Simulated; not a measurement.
Program: an electronic-structure code.

Input file:

```yaml
crystal:
  lattice:
    - [6.6355, 0.0, 0.0]
    - [0.0, 6.6355, 0.0]
    - [0.0, 0.0, 5.989]
  atoms:
    - { symbol: Zr, position: [0.00394114, 0.50310163, 0.25221211] }
    - { symbol: Zr, position: [0.00622993, -0.00338984, 0.00151794] }
    - { symbol: Si, position: [0.50061317, -0.00156976, 0.24974258] }
    - { symbol: Si, position: [0.00732915, -0.00657377, 0.50197452] }
    - { symbol: O, position: [0.44510281, 0.31481881, 0.83828252], spin: 0.14 }
    - { symbol: O, position: [0.68754934, 0.00774421, 0.07184949] }
    - { symbol: O, position: [-0.00169288, 0.18591666, 0.33064731] }
    - { symbol: O, position: [0.31897679, -0.01174673, 0.06813933] }
    - { symbol: O, position: [0.47767865, 0.18539502, 0.42471041], spin: 0.09 }
    - { symbol: O, position: [0.19025372, -0.00423821, 0.68280013] }
    - { symbol: O, position: [0.50733328, 0.81696971, 0.43250275] }
    - { symbol: O, position: [0.31761674, 0.51438349, 0.19424853] }
    - { symbol: Zr, position: [0.50472697, 0.00126117, 0.75220713] }
    - { symbol: Zr, position: [0.50163998, 0.50120778, 0.50558865] }
    - { symbol: Si, position: [0.00657457, 0.50687346, 0.75119653] }
    - { symbol: Si, position: [0.49437762, 0.50099166, 0.00743525] }
    - { symbol: O, position: [0.01391762, 0.81994459, 0.31055081] }
    - { symbol: O, position: [0.18799592, 0.50497716, 0.5697523] }
    - { symbol: O, position: [0.50737654, 0.68178171, 0.82356515] }
    - { symbol: O, position: [0.82947757, 0.55538738, 0.56294559], spin: 0.18 }
    - { symbol: O, position: [0.01197509, 0.68099052, 0.94144141] }
    - { symbol: O, position: [0.68526851, 0.48943321, 0.17971809] }
    - { symbol: O, position: [0.0086516, 0.31645062, 0.92869787], spin: 0.09 }
    - { symbol: O, position: [0.82860786, -0.05293434, 0.68478909], spin: 0.14 }
    - { symbol: "N", position: [0.73695119, 0.26364895, 0.6725921], spin: 1.71 }
magnetization:
  spin_polarized: true
basis:
  ecutwfc: 420.0
kpoints:
  mp_grid: { grid: [2, 2, 2] }
hamiltonian:
  xc: pbe
  pseudopotentials: { kind: paw, paw: { folder: soft_1 } }
scf:
  occupations: { method: gaussian, width: 0.02 }
  lower_state_search: "off"
  max_iter: 2
neb:
  images: 3
  f_tol: 0.05
  max_iterations: 8
  order_check: false
  spring: 100.0
  optimiser: fire
  final_atoms:
    - { symbol: Zr, position: [-0.00071972, 0.50386861, 0.25952408] }
    - { symbol: Zr, position: [-0.00679829, -0.00635771, 0.00734763] }
    - { symbol: Si, position: [0.49561369, 0.0037059, 0.2602422] }
    - { symbol: Si, position: [0.0150699, -0.02203788, 0.52830122] }
    - { symbol: O, position: [0.50027608, 0.31788113, 0.83365723] }
    - { symbol: O, position: [0.67116207, -0.01286833, 0.06838016] }
    - { symbol: O, position: [-0.12489327, 0.20312115, 0.29054488] }
    - { symbol: O, position: [0.30580836, 0.00501674, 0.08873737] }
    - { symbol: O, position: [0.49326433, 0.18942641, 0.44039911] }
    - { symbol: O, position: [0.19161186, -0.03815415, 0.70985797] }
    - { symbol: O, position: [0.5037621, 0.82296486, 0.44317929] }
    - { symbol: O, position: [0.31413581, 0.51262552, 0.18815344] }
    - { symbol: Zr, position: [0.5014347, 0.00178901, 0.76138715] }
    - { symbol: Zr, position: [0.50096968, 0.5073715, 0.50849714] }
    - { symbol: Si, position: [0.00443136, 0.50040102, 0.75932109] }
    - { symbol: Si, position: [0.49897678, 0.50711975, 0.00930907] }
    - { symbol: O, position: [-0.00608783, 0.82232996, 0.32436846] }
    - { symbol: O, position: [0.18962772, 0.5302052, 0.58451195] }
    - { symbol: O, position: [0.50376869, 0.68676846, 0.82450987] }
    - { symbol: O, position: [0.81859562, 0.50294841, 0.58091251] }
    - { symbol: O, position: [-0.00903157, 0.68049794, 0.94477091] }
    - { symbol: O, position: [0.67979985, 0.52020895, 0.19102656] }
    - { symbol: O, position: [0.01650468, 0.30923352, 0.92902888] }
    - { symbol: O, position: [0.82190115, -0.0048129, 0.69231394] }
    - { symbol: "N", position: [1.06192042, 0.20359873, 0.38841085] }
```

Command:

```bash
$ dft run input.yaml --threads 4 --pin off --max-ram 10240MiB --backend cpu --events-out ev --progress --plain --runs-dir out
```

**Question.** Does this input run?

**Answer.** No converged result was reached.

```
[...]
Error: did not converge after 2 iterations: dr2 = 9.13e0 (threshold 1.00e-7), under the density mixer `msr1`, which `scf.mixing.algorithm: auto` chose by the deck's other keys (type `scf.mixing.algorithm: msr1` to keep it); raise `scf.max_iter`, which need not help a stalled SCF, or adjust the mixing (`scf.mixing`) or, under a smearing, its width (`scf.occupations.width`, in either direction: another width is another result); this run sums exchange and correlation on more points than the dense …
```

Timing: the run behind this (25 atoms in its input, 2 SCF iterations) lasted 3.3 s of wall time on 4 threads of Arm Neoverse V1, with a peak memory of 1 GiB. The host was shared, and the program was a development build.
